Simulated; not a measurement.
# HfZrW4: single points about a listed cell

A set of self-consistent runs on HfZrW4 under further strains and shifts, swapped elements, distortions that keep the symmetry, other functionals, to map its energy surface near the listed cell.

Computed with an electronic-structure code (DFT PBEsol, scalar-relativistic, plane waves, PAW, unless a step's input says otherwise).

## (1) The structure to begin with

It takes space group F-43m (No. 216, cubic). The conventional cell has a = 7.613 Å, b = 7.613 Å, c = 7.613 Å, α = 90.00°, β = 90.00°, γ = 90.00°. Around Zr (site symmetry -43m) lie 12 W at 3.16 Å and 4 Hf at 3.30 Å. Hf (site symmetry -43m) is surrounded by 12 W at 3.16 Å and 4 Zr at 3.30 Å. W (site symmetry 3m) has 6 W at 2.69 Å as nearest neighbours.

As a file:

```
Zr Hf W
1.0
     0.00000    3.80652    3.80652
     3.80652    0.00000    3.80652
     3.80652    3.80652    0.00000
Zr Hf W
1 1 4
Direct
  0.00000 0.00000 0.00000
  0.75000 0.75000 0.75000
  0.37503 0.37503 0.37503
  0.87491 0.37503 0.37503
  0.37503 0.37503 0.87491
  0.37503 0.87491 0.37503
```

The structure comes from the Materials Project (structure only).

## (2) Another functional, on a distorted cell: r2SCAN

What differs from the listed cell: strain xx, yy, zz, yz, xz, xy = -0.6, -0.6, -0.6, +0.0, +0.0, +0.0 %; atoms moved by 0.03 Å root mean square, at most 0.04 Å.

input.yaml reads:

```yaml
crystal:
  lattice:
    - [0.0, 3.7824616707, 3.7824616707]
    - [3.7824616707, 0.0, 3.7824616707]
    - [3.7824616707, 3.7824616707, 0.0]
  atoms:
    - { symbol: Zr, position: [0.0, 0.0, 0.0] }
    - { symbol: Hf, position: [0.75, 0.75, 0.75] }
    - { symbol: W, position: [0.3722436666, 0.3722436666, 0.3722436666] }
    - { symbol: W, position: [0.8832690001, 0.3722436666, 0.3722436666] }
    - { symbol: W, position: [0.3722436666, 0.3722436666, 0.8832690001] }
    - { symbol: W, position: [0.3722436666, 0.8832690001, 0.3722436666] }
basis:
  ecutwfc: 500
kpoints:
  mp_grid: { grid: [8, 8, 8] }
hamiltonian:
  xc: r2scan
scf:
  occupations: { method: gaussian, width: 0.1 }
output:
  forces: true
  stress: true
  eigenvalues: true
```

Standard output (excerpt; [...] marks lines left out):

```text
Warning: RAYON_NUM_THREADS=1 ignored (pool sized by the plan → 1); use --threads N
[...]
Pseudopotentials: kind: paw
Pseudopotential: Zr, paw, valence charge 12, recommended cutoff 500 eV (meta_gga), Zr.paw
Pseudopotential: Hf, paw, valence charge 26, recommended cutoff 500 eV (meta_gga), Hf.paw
Pseudopotential: W, paw, valence charge 14, recommended cutoff 500 eV (meta_gga), W.paw
Functional definition: r2SCAN
[...]
Crystal: 6 atoms, lattice volume = 108.231 Å³
Basis set: ecut = 500 eV, 2733 PW (Γ), exchange–correlation on 160×160×160 points (64 copies of the dense FFT grid, shifted against one another)
Bands: 57, of which v1, the nominal top of the filled ones, is band 47 counted from 1 (46 counted from 0)
Symmetry: 24 space group operations
Space group: F-43m (ITA 216), of the structure as read, at distance tolerance 4.8e-5 Å
k-points: 29 of 512 (time reversal used)
[...]
SCF iter   1: F=—  HF=-61517.983589 eV  |F-HF|=—  |Δ(HF+E_count)|=         —  Δρ=9.90e-3  dr2=2.21e-1  dr2_τ=2.48e-1  ethr=1.77e-3  ⟨swp⟩=4.0  Hψ=6193  notcnv=0  defer=1
[...]
SCF iter   8: F=-61518.045790 eV  HF=-61518.045790 eV  |F-HF|=6.55e-11  |Δ(HF+E_count)|=   2.26e-8  Δρ=3.69e-6  dr2=1.39e-8  dr2_τ=3.26e-9  ethr=8.61e-11  ⟨swp⟩=4.3  Hψ=5675  notcnv=0
[...]
SCF converged after 8 iterations
Free energy (F): -61518.045790 eV
[...]
E sigma→0 (E₀):  -61518.038740 eV
Entropy (-TS):   -0.014100 eV (-2.350 meV/atom)
Fermi energy:    19.664288 eV
[...]
--- Forces (eV/Å), atoms counted from 1 ---
  atom   1  Zr     0.00000000     0.00000000     0.00000000
  atom   2  Hf    -0.00000000    -0.00000000    -0.00000000
  atom   3  W      1.05129230     1.05129230     1.05129230
  atom   4  W      1.05129230    -1.05129230    -1.05129230
  atom   5  W     -1.05129230    -1.05129230     1.05129230
  atom   6  W     -1.05129230     1.05129230    -1.05129230
[...]
--- Stress (GPa, compression-positive) ---
        4.636828       0.000000       0.000000
        0.000000       4.636828      -0.000000
        0.000000      -0.000000       4.636828
  P = ⅓ Tr σ = 4.6368 GPa (46.368 kbar)
--- Band table (eV; the first three rows and the last of 29) ---
[...]
```

Wall time 50 s (1 thread of an Arm CPU, shared host); peak memory 0.68 GiB.

## (3) A distortion of lower symmetry

Against the listed cell: strain xx, yy, zz, yz, xz, xy = -4.2, -4.2, -2.7, +0.0, +0.0, +0.0 %; atoms moved by 0.15 Å root mean square, at most 0.18 Å.

input.yaml reads:

```yaml
crystal:
  lattice:
    - [0.0, 3.6469876642, 3.7040854472]
    - [3.6469876642, 0.0, 3.7040854472]
    - [3.6469876642, 3.6469876642, 0.0]
  atoms:
    - { symbol: Zr, position: [0.0, 0.0, 0.0] }
    - { symbol: Hf, position: [0.75, 0.75, 0.75] }
    - { symbol: W, position: [0.3530271403, 0.3530271403, 0.3830198716] }
    - { symbol: W, position: [0.9109258479, 0.3830198716, 0.3530271403] }
    - { symbol: W, position: [0.3530271403, 0.3530271403, 0.9109258479] }
    - { symbol: W, position: [0.3830198716, 0.9109258479, 0.3530271403] }
basis:
  ecutwfc: 420
kpoints:
  mp_grid: { grid: [8, 8, 8] }
hamiltonian:
  xc: pbesol
scf:
  occupations: { method: gaussian, width: 0.1 }
output:
  forces: true
  stress: true
  eigenvalues: true
```

Standard output (excerpt; [...] marks lines left out):

```text
Warning: RAYON_NUM_THREADS=1 ignored (pool sized by the plan → 1); use --threads N
[...]
[... 1 set-up line as earlier in the session ...]
Pseudopotential: Zr, paw, valence charge 12, recommended cutoff 420 eV (normal), Zr.paw
Pseudopotential: Hf, paw, valence charge 26, recommended cutoff 420 eV (normal), Hf.paw
Pseudopotential: W, paw, valence charge 14, recommended cutoff 420 eV (normal), W.paw
Functional definition: PBEsol
[...]
Crystal: 6 atoms, lattice volume = 98.533 Å³
Basis set: ecut = 420 eV, 1925 PW (Γ), exchange–correlation on 72×72×72 points (8 copies of the dense FFT grid, shifted against one another)
Bands: 57, of which v1, the nominal top of the filled ones, is band 47 counted from 1 (46 counted from 0)
Symmetry: 8 space group operations
Space group: I-4m2 (ITA 119), of the structure as read, at distance tolerance 4.6e-5 Å
k-points: 59 of 512 (time reversal used)
[...]
SCF iter   7: F=-60749.266458 eV  HF=-60749.266458 eV  |F-HF|=6.77e-8  |Δ(HF+E_count)|=   3.35e-9  Δρ=3.86e-6  dr2=1.33e-8  ethr=1.06e-10  ⟨swp⟩=9.9  Hψ=13891  notcnv=0
[...]
SCF converged after 7 iterations
Free energy (F): -60749.266458 eV
[...]
E sigma→0 (E₀):  -60749.260610 eV
Entropy (-TS):   -0.011696 eV (-1.949 meV/atom)
Fermi energy:    21.995074 eV
[...]
--- Forces (eV/Å), atoms counted from 1 ---
  atom   1  Zr     0.00000000    -0.00000000     0.00000000
  atom   2  Hf     0.00000000     0.00000000     0.00000000
  atom   3  W      5.98219261     5.98219261     8.38837150
  atom   4  W      5.98219261    -5.98219261    -8.38837150
  atom   5  W     -5.98219261    -5.98219261     8.38837150
  atom   6  W     -5.98219261     5.98219261    -8.38837150
[...]
--- Stress (GPa, compression-positive) ---
       45.264434       0.000000       0.000000
        0.000000      45.264434      -0.000000
       -0.000000      -0.000000      38.454883
  P = ⅓ Tr σ = 42.9946 GPa (429.946 kbar)
--- Band table (eV; the first three rows and the last of 59) ---
[...]
```

Run time: 40 s. Hardware: 1 thread of an Arm CPU, shared host; peak memory 0.52 GiB.

## (4) Substitution of an element, cell strained: W → Ta, first probe

What differs from the listed cell: Ta takes all sites of W, and lengths are scaled by 1.019 as a first guess of the size; strain xx, yy, zz, yz, xz, xy = -0.4, -0.4, -0.4, +0.0, +0.0, +0.0 %; atoms moved by 0.03 Å root mean square, at most 0.04 Å.

input.yaml reads:

```yaml
crystal:
  lattice:
    - [0.0, 3.8635331385, 3.8635331385]
    - [3.8635331385, 0.0, 3.8635331385]
    - [3.8635331385, 3.8635331385, 0.0]
  atoms:
    - { symbol: Zr, position: [0.0, 0.0, 0.0] }
    - { symbol: Hf, position: [0.75, 0.75, 0.75] }
    - { symbol: Ta, position: [0.3722436666, 0.3722436666, 0.3722436666] }
    - { symbol: Ta, position: [0.8832690001, 0.3722436666, 0.3722436666] }
    - { symbol: Ta, position: [0.3722436666, 0.3722436666, 0.8832690001] }
    - { symbol: Ta, position: [0.3722436666, 0.8832690001, 0.3722436666] }
basis:
  ecutwfc: 420
kpoints:
  mp_grid: { grid: [4, 4, 4] }
hamiltonian:
  xc: pbesol
scf:
  occupations: { method: gaussian, width: 0.1 }
output:
  forces: true
  stress: true
  eigenvalues: true
```

Standard output (excerpt; [...] marks lines left out):

```text
Warning: RAYON_NUM_THREADS=1 ignored (pool sized by the plan → 1); use --threads N
[...]
[... 3 set-up lines as earlier in the session ...]
Pseudopotential: Ta, paw, valence charge 13, recommended cutoff 420 eV (normal), Ta.paw
[... 1 set-up line as earlier in the session ...]
[...]
Crystal: 6 atoms, lattice volume = 115.341 Å³
Basis set: ecut = 420 eV, 2229 PW (Γ), exchange–correlation on 80×80×80 points (8 copies of the dense FFT grid, shifted against one another)
Bands: 54, of which v1, the nominal top of the filled ones, is band 45 counted from 1 (44 counted from 0)
[... 1 set-up line as earlier in the session ...]
Space group: F-43m (ITA 216), of the structure as read, at distance tolerance 4.9e-5 Å
k-points: 8 of 64 (time reversal used)
[...]
SCF iter   7: F=-58952.040554 eV  HF=-58952.040554 eV  |F-HF|=9.79e-9  |Δ(HF+E_count)|=   4.46e-8  Δρ=2.15e-6  dr2=4.90e-9  ethr=1.11e-10  ⟨swp⟩=9.5  Hψ=1661  notcnv=0
[...]
SCF converged after 7 iterations
Free energy (F): -58952.040554 eV
[...]
E sigma→0 (E₀):  -58952.004360 eV
Entropy (-TS):   -0.072389 eV (-12.065 meV/atom)
Fermi energy:    17.845401 eV
[...]
--- Forces (eV/Å), atoms counted from 1 ---
  atom   1  Zr     0.00000000    -0.00000000     0.00000000
  atom   2  Hf     0.00000000     0.00000000     0.00000000
  atom   3  Ta     0.80738360     0.80738360     0.80738360
  atom   4  Ta     0.80738360    -0.80738360    -0.80738360
  atom   5  Ta    -0.80738360    -0.80738360     0.80738360
  atom   6  Ta    -0.80738360     0.80738360    -0.80738360
[...]
--- Stress (GPa, compression-positive) ---
        3.227951       0.000000       0.000000
        0.000000       3.227951      -0.000000
        0.000000      -0.000000       3.227951
  P = ⅓ Tr σ = 3.2280 GPa (32.280 kbar)
--- Band table (eV; the first three rows and the last of 8) ---
[...]
```

It took 6.3 s on 1 thread of an Arm CPU, shared host; peak memory 0.37 GiB.

## (5) One element swapped, cell strained: W → Ta

Edit input.yaml of step 4 so:

```diff
@@ -15,3 +15,3 @@
 kpoints:
-  mp_grid: { grid: [4, 4, 4] }
+  mp_grid: { grid: [8, 8, 8] }
 hamiltonian:
```

Standard output (excerpt; [...] marks lines left out):

```text
Warning: RAYON_NUM_THREADS=1 ignored (pool sized by the plan → 1); use --threads N
[...]
[... 5 set-up lines as earlier in the session ...]
[...]
Crystal: 6 atoms, lattice volume = 115.341 Å³
Basis set: ecut = 420 eV, 2229 PW (Γ), exchange–correlation on 80×80×80 points (8 copies of the dense FFT grid, shifted against one another)
Bands: 54, of which v1, the nominal top of the filled ones, is band 45 counted from 1 (44 counted from 0)
[... 2 set-up lines as earlier in the session ...]
k-points: 29 of 512 (time reversal used)
[...]
SCF iter   7: F=-58952.091480 eV  HF=-58952.091480 eV  |F-HF|=3.70e-8  |Δ(HF+E_count)|=   1.61e-7  Δρ=7.21e-6  dr2=5.71e-8  ethr=1.11e-10  ⟨swp⟩=8.3  Hψ=6712  notcnv=0
[...]
SCF converged after 7 iterations
Free energy (F): -58952.091480 eV
[...]
E sigma→0 (E₀):  -58952.059768 eV
Entropy (-TS):   -0.063423 eV (-10.571 meV/atom)
Fermi energy:    17.849588 eV
[...]
--- Forces (eV/Å), atoms counted from 1 ---
  atom   1  Zr     0.00000000     0.00000000     0.00000000
  atom   2  Hf    -0.00000000     0.00000000    -0.00000000
  atom   3  Ta     0.82876245     0.82876245     0.82876245
  atom   4  Ta     0.82876245    -0.82876245    -0.82876245
  atom   5  Ta    -0.82876245    -0.82876245     0.82876245
  atom   6  Ta    -0.82876245     0.82876245    -0.82876245
[...]
--- Stress (GPa, compression-positive) ---
        2.973437      -0.000000       0.000000
       -0.000000       2.973437      -0.000000
        0.000000      -0.000000       2.973437
  P = ⅓ Tr σ = 2.9734 GPa (29.734 kbar)
--- Band table (eV; the first three rows and the last of 29) ---
[...]
```

It took 23 s on 1 thread of an Arm CPU, shared host; peak memory 0.45 GiB.

## (6) A distortion that keeps the symmetry

The change: strain xx, yy, zz, yz, xz, xy = +3.7, +3.7, +3.7, +0.0, +0.0, +0.0 %; atoms moved by 0.15 Å root mean square, at most 0.18 Å.

input.yaml reads:

```yaml
crystal:
  lattice:
    - [0.0, 3.947931046, 3.947931046]
    - [3.947931046, 0.0, 3.947931046]
    - [3.947931046, 3.947931046, 0.0]
  atoms:
    - { symbol: Zr, position: [0.0, 0.0, 0.0] }
    - { symbol: Hf, position: [0.75, 0.75, 0.75] }
    - { symbol: W, position: [0.3889622519, 0.3889622519, 0.3889622519] }
    - { symbol: W, position: [0.8331132443, 0.3889622519, 0.3889622519] }
    - { symbol: W, position: [0.3889622519, 0.3889622519, 0.8331132443] }
    - { symbol: W, position: [0.3889622519, 0.8331132443, 0.3889622519] }
basis:
  ecutwfc: 420
kpoints:
  mp_grid: { grid: [8, 8, 8] }
hamiltonian:
  xc: pbesol
scf:
  occupations: { method: gaussian, width: 0.1 }
output:
  forces: true
  stress: true
  eigenvalues: true
  populations: true
```

Standard output (excerpt; [...] marks lines left out):

```text
Warning: RAYON_NUM_THREADS=1 ignored (pool sized by the plan → 1); use --threads N
[...]
[... 5 set-up lines as earlier in the session ...]
[...]
Crystal: 6 atoms, lattice volume = 123.066 Å³
Basis set: ecut = 420 eV, 2421 PW (Γ), exchange–correlation on 80×80×80 points (8 copies of the dense FFT grid, shifted against one another)
Bands: 57, of which v1, the nominal top of the filled ones, is band 47 counted from 1 (46 counted from 0)
[... 1 set-up line as earlier in the session ...]
Space group: F-43m (ITA 216), of the structure as read, at distance tolerance 5.0e-5 Å
k-points: 29 of 512 (time reversal used)
[...]
Free energy (F): -60750.482978 eV
[...]
E sigma→0 (E₀):  -60750.475133 eV
Entropy (-TS):   -0.015692 eV (-2.615 meV/atom)
Fermi energy:    17.001235 eV
[...]
--- Forces (eV/Å), atoms counted from 1 ---
  atom   1  Zr     0.00000000     0.00000000    -0.00000000
  atom   2  Hf    -0.00000000     0.00000000    -0.00000000
  atom   3  W     -3.58317293    -3.58317293    -3.58317293
  atom   4  W     -3.58317293     3.58317293     3.58317293
  atom   5  W      3.58317293     3.58317293    -3.58317293
  atom   6  W      3.58317293    -3.58317293     3.58317293
[...]
--- Stress (GPa, compression-positive) ---
       -9.947164      -0.000000       0.000000
       -0.000000      -9.947164      -0.000000
        0.000000      -0.000000      -9.947164
  P = ⅓ Tr σ = -9.9472 GPa (-99.472 kbar)
--- Band table (eV; the first three rows and the last of 29) ---
[...]
--- Löwdin populations: 6 sites ---
  site symbol       q [e]
     0     Zr     11.7485
     1     Hf     25.8004
     2      W     13.9136
     3      W     13.9136
     4      W     13.9136
     5      W     13.9136
  spilling = 0.008476 (of n_electrons = 94.000000)
```

Run time: 29 s. Hardware: 1 thread of an Arm CPU, shared host; peak memory 0.46 GiB.

Site by site:

```csv
atom,Löwdin electrons
Zr1,11.75
Hf2,25.80
W3,13.91
W4,13.91
W5,13.91
W6,13.91
```

The Löwdin counts miss 0.80 of the 94 electrons, which the atomic orbitals do not span, so they are no charges.

## (7) Functional and cell changed: LDA

Against the listed cell: strain xx, yy, zz, yz, xz, xy = -3.1, -3.1, -3.1, +0.0, +0.0, +0.0 %.

input.yaml reads:

```yaml
crystal:
  lattice:
    - [0.0, 3.6895445451, 3.6895445451]
    - [3.6895445451, 0.0, 3.6895445451]
    - [3.6895445451, 3.6895445451, 0.0]
  atoms:
    - { symbol: Zr, position: [0.0, 0.0, 0.0] }
    - { symbol: Hf, position: [0.75, 0.75, 0.75] }
    - { symbol: W, position: [0.3750300975, 0.3750300975, 0.3750300975] }
    - { symbol: W, position: [0.8749097075, 0.3750300975, 0.3750300975] }
    - { symbol: W, position: [0.3750300975, 0.3750300975, 0.8749097075] }
    - { symbol: W, position: [0.3750300975, 0.8749097075, 0.3750300975] }
basis:
  ecutwfc: 420
kpoints:
  mp_grid: { grid: [8, 8, 8] }
hamiltonian:
  xc: lda
scf:
  occupations: { method: gaussian, width: 0.1 }
output:
  forces: true
  stress: true
  eigenvalues: true
```

Standard output (excerpt; [...] marks lines left out):

```text
Warning: RAYON_NUM_THREADS=1 ignored (pool sized by the plan → 1); use --threads N
[...]
[... 4 set-up lines as earlier in the session ...]
Functional definition: SPW92
[...]
Crystal: 6 atoms, lattice volume = 100.450 Å³
Basis set: ecut = 420 eV, 1989 PW (Γ)
Bands: 57, of which v1, the nominal top of the filled ones, is band 47 counted from 1 (46 counted from 0)
[... 1 set-up line as earlier in the session ...]
Space group: F-43m (ITA 216), of the structure as read, at distance tolerance 4.6e-5 Å
k-points: 29 of 512 (time reversal used)
[...]
SCF iter   1: F=—  HF=-60074.377102 eV  |F-HF|=—  |Δ(HF+E_count)|=         —  Δρ=7.23e-3  dr2=9.09e-2  ethr=1.77e-3  ⟨swp⟩=4.1  Hψ=6197  notcnv=0  defer=3
[...]
SCF iter   7: F=-60074.360177 eV  HF=-60074.360177 eV  |F-HF|=7.12e-9  |Δ(HF+E_count)|=   9.42e-7  Δρ=4.40e-6  dr2=1.68e-8  ethr=1.06e-10  ⟨swp⟩=10.0  Hψ=6877  notcnv=0
[...]
SCF converged after 7 iterations
Free energy (F): -60074.360177 eV
[...]
E sigma→0 (E₀):  -60074.353740 eV
Entropy (-TS):   -0.012874 eV (-2.146 meV/atom)
Fermi energy:    21.282752 eV
[...]
--- Forces (eV/Å), atoms counted from 1 ---
  atom   1  Zr     0.00000000     0.00000000    -0.00000000
  atom   2  Hf    -0.00000000     0.00000000     0.00000000
  atom   3  W     -0.01352421    -0.01352421    -0.01352421
  atom   4  W     -0.01352421     0.01352421     0.01352421
  atom   5  W      0.01352421     0.01352421    -0.01352421
  atom   6  W      0.01352421    -0.01352421     0.01352421
[...]
--- Stress (GPa, compression-positive) ---
       13.602610       0.000000       0.000000
        0.000000      13.602610      -0.000000
        0.000000      -0.000000      13.602610
  P = ⅓ Tr σ = 13.6026 GPa (136.026 kbar)
--- Band table (eV; the first three rows and the last of 29) ---
[...]
```

Wall time 18 s (1 thread of an Arm CPU, shared host); peak memory 0.41 GiB.

## (8) Summary of results

| step | case | energy (meV/atom) | pressure (GPa) | largest force (eV/Å) | gap on the mesh (eV) |
| --- | --- | --- | --- | --- | --- |
|  | listed cell, run earlier | 0 | -4.6 | 0.01 | 0.00 |
| 2 | another functional, on a distorted cell: r2SCAN | n/a | 4.6 | 1.82 | 0.00 |
| 3 | a distortion of lower symmetry | +750.7 | 43.0 | 11.91 | 0.00 |
| 5 | one element swapped, cell strained: W → Ta | n/a | 3.0 | 1.44 | 0.00 |
| 6 | a distortion that keeps the symmetry | +548.2 | -9.9 | 6.21 | 0.00 |
| 7 | functional and cell changed: LDA | n/a | 13.6 | 0.02 | 0.00 |

Energies are counted from the listed cell, with the smearing taken to zero. Other atoms or functionals have another zero of energy (n/a). A gap of 0.00 means none on the mesh at this level.

**Reading.** At the listed geometry the pressure is -4.6 GPa and the largest force 0.01 eV/Å: not this functional's equilibrium. The comparable points lie above the listed cell. The costliest is step 3, at 751 meV/atom. Among the distorted cells of the listed formula and level the largest force, 11.91 eV/Å, comes in step 3, shared by 4 atoms. The distorted cells of the listed formula and level show no gap on the mesh. The runs treat Hf, Ta, W without spin-orbit coupling.
